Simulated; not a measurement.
**BaAl9Fe2: a trial structure relaxed**

Where does BaAl9Fe2 go from the start given, structure listed in a database for this formula (P6/mmm, No. 191)?

Method: DFT PBE, scalar-relativistic, plane waves, PAW.

## 1. The system as given

It takes space group P6/mmm (No. 191, hexagonal). The conventional cell has a = 7.941 Å, b = 7.941 Å, c = 3.950 Å, α = 90.00°, β = 90.00°, γ = 120.00°. Around Ba (site symmetry 6/mmm) lie 18 Al at 3.59 to 3.97 Å and 2 Ba at 3.95 Å. Around Al (site symmetry mmm) lie 2 Fe at 2.29 Å. Around Al (site symmetry mm2) lie 2 Fe at 2.53 Å and 6 Al at 2.74 to 2.83 Å. Fe (site symmetry -6m2) is surrounded by 9 Al at 2.29 to 2.53 Å.

As a file:

```cif
data_structure
_symmetry_space_group_name_H-M 'P6/mmm'
_symmetry_Int_Tables_number 191
_cell_length_a 7.9413
_cell_length_b 7.9413
_cell_length_c 3.9505
_cell_angle_alpha 90.000
_cell_angle_beta 90.000
_cell_angle_gamma 120.000
_cell_volume 215.75
loop_
_atom_site_label
_atom_site_type_symbol
_atom_site_symmetry_multiplicity
_atom_site_Wyckoff_symbol
_atom_site_fract_x
_atom_site_fract_y
_atom_site_fract_z
_atom_site_occupancy
Ba1 Ba 1 a 0.00000 0.00000 0.00000 1
Al1 Al 3 f 0.50000 0.00000 0.00000 1
Al2 Al 6 m 0.21835 0.43669 0.50000 1
Fe1 Fe 2 c 0.66667 0.33333 0.00000 1
```

## 2. Probe: one point at the start

Contents of input.yaml:

```yaml
crystal:
  lattice:
    - [7.941259587, 0.0, 0.0]
    - [-3.9706297935, 6.8773325404, 0.0]
    - [0.0, 0.0, 3.95048738]
  atoms:
    - { symbol: Ba, position: [0.0, 0.0, 0.0] }
    - { symbol: Al, position: [0.5, 0.0, 0.0] }
    - { symbol: Al, position: [0.5, 0.5, 0.0] }
    - { symbol: Al, position: [0.0, 0.5, 0.0] }
    - { symbol: Al, position: [0.21834527, 0.43669054, 0.5] }
    - { symbol: Al, position: [0.78165473, 0.21834527, 0.5] }
    - { symbol: Al, position: [0.43669054, 0.21834527, 0.5] }
    - { symbol: Al, position: [0.56330946, 0.78165473, 0.5] }
    - { symbol: Al, position: [0.21834527, 0.78165473, 0.5] }
    - { symbol: Al, position: [0.78165473, 0.56330946, 0.5] }
    - { symbol: Fe, position: [0.66666667, 0.33333333, 0.0], spin: 4.0 }
    - { symbol: Fe, position: [0.33333333, 0.66666667, 0.0], spin: 4.0 }
basis:
  ecutwfc: 420
kpoints:
  mp_grid: { grid: [3, 3, 4] }
hamiltonian:
  xc: pbe
scf:
  occupations: { method: gaussian, width: 0.1 }
  lower_state_search: "off"
output:
  forces: true
  stress: true
  eigenvalues: true
  populations: true
magnetization:
  spin_polarized: true
```

Launch:

```sh
> dft run input.yaml --threads 1 --pin off --max-ram 2560MiB --backend cpu --events-out ev --progress --plain --runs-dir out
```

Standard output, cut to the lines that bear on the results:

```text
[...]
SCF converged after 16 iterations
Magnetization: -0.0000 μB (34.5000 up, 34.5000 down)
Absolute magnetization: 0.0000 μB (∫|ρ↑−ρ↓|, with the PAW one-centre terms)
Spin contamination: 0.0000 ħ² per cell (⟨S²⟩ above its minimum at these occupations)
[...]
Free energy (F): -19751.857190 eV
[...]
E sigma→0 (E₀):  -19751.843225 eV
Entropy (-TS):   -0.027929 eV (-2.327 meV/atom)
Fermi energy:    8.781172 eV
[...]
--- Forces (eV/Å), atoms counted from 1 ---
  atom   1  Ba    -0.00000000    -0.00000000     0.00000000
  atom   2  Al     0.00000000     0.00000000     0.00000000
  atom   3  Al     0.00000000     0.00000000     0.00000000
  atom   4  Al     0.00000000     0.00000000     0.00000000
  atom   5  Al     0.00000000    -0.34288461     0.00000000
  atom   6  Al     0.29694678    -0.17144230     0.00000000
  atom   7  Al    -0.29694678    -0.17144230     0.00000000
  atom   8  Al     0.29694678     0.17144230     0.00000000
[...]
--- Stress (GPa, compression-positive) ---
        1.931941       0.000000       0.000000
        0.000000       1.931941       0.000000
        0.000000       0.000000       1.199803
  P = ⅓ Tr σ = 1.6879 GPa (16.879 kbar)
--- Band table (eV; the first three rows and the last of 18) ---
[...]
--- Löwdin populations: 12 sites ---
  site symbol       q [e]    m [muB]
     0     Ba      8.1970     0.0000
     1     Al      3.0288     0.0000
     2     Al      3.0288     0.0000
     3     Al      3.0288     0.0000
     4     Al      3.1976     0.0000
     5     Al      3.1976     0.0000
     6     Al      3.1976     0.0000
     7     Al      3.1976     0.0000
     8     Al      3.1976     0.0000
     9     Al      3.1976     0.0000
    10     Fe     15.8743    -0.0000
    11     Fe     15.8743    -0.0000
  spilling = 0.011341 (of n_electrons = 69.000000)
```

Run time: 25 s. Hardware: 1 thread of Arm Neoverse V1, shared host; peak memory 0.57 GiB.

By site:

| atom | Löwdin electrons |
| --- | --- |
| Ba1 | 8.20 |
| Al2 | 3.03 |
| Al3 | 3.03 |
| Al4 | 3.03 |
| Al5 | 3.20 |
| Al6 | 3.20 |
| Al7 | 3.20 |
| Al8 | 3.20 |
| Al9 | 3.20 |
| Al10 | 3.20 |
| Fe11 | 15.87 |
| Fe12 | 15.87 |

The Löwdin counts miss 0.78 of the 69 electrons, which the atomic orbitals do not span, so they are no charges.

Read-out: pressure 1.7 GPa, largest force 0.34 eV/Å, gap on this mesh none (metal). The gap decides the next run's mesh: 6×6×10 points.

[end of part 1 of 2]
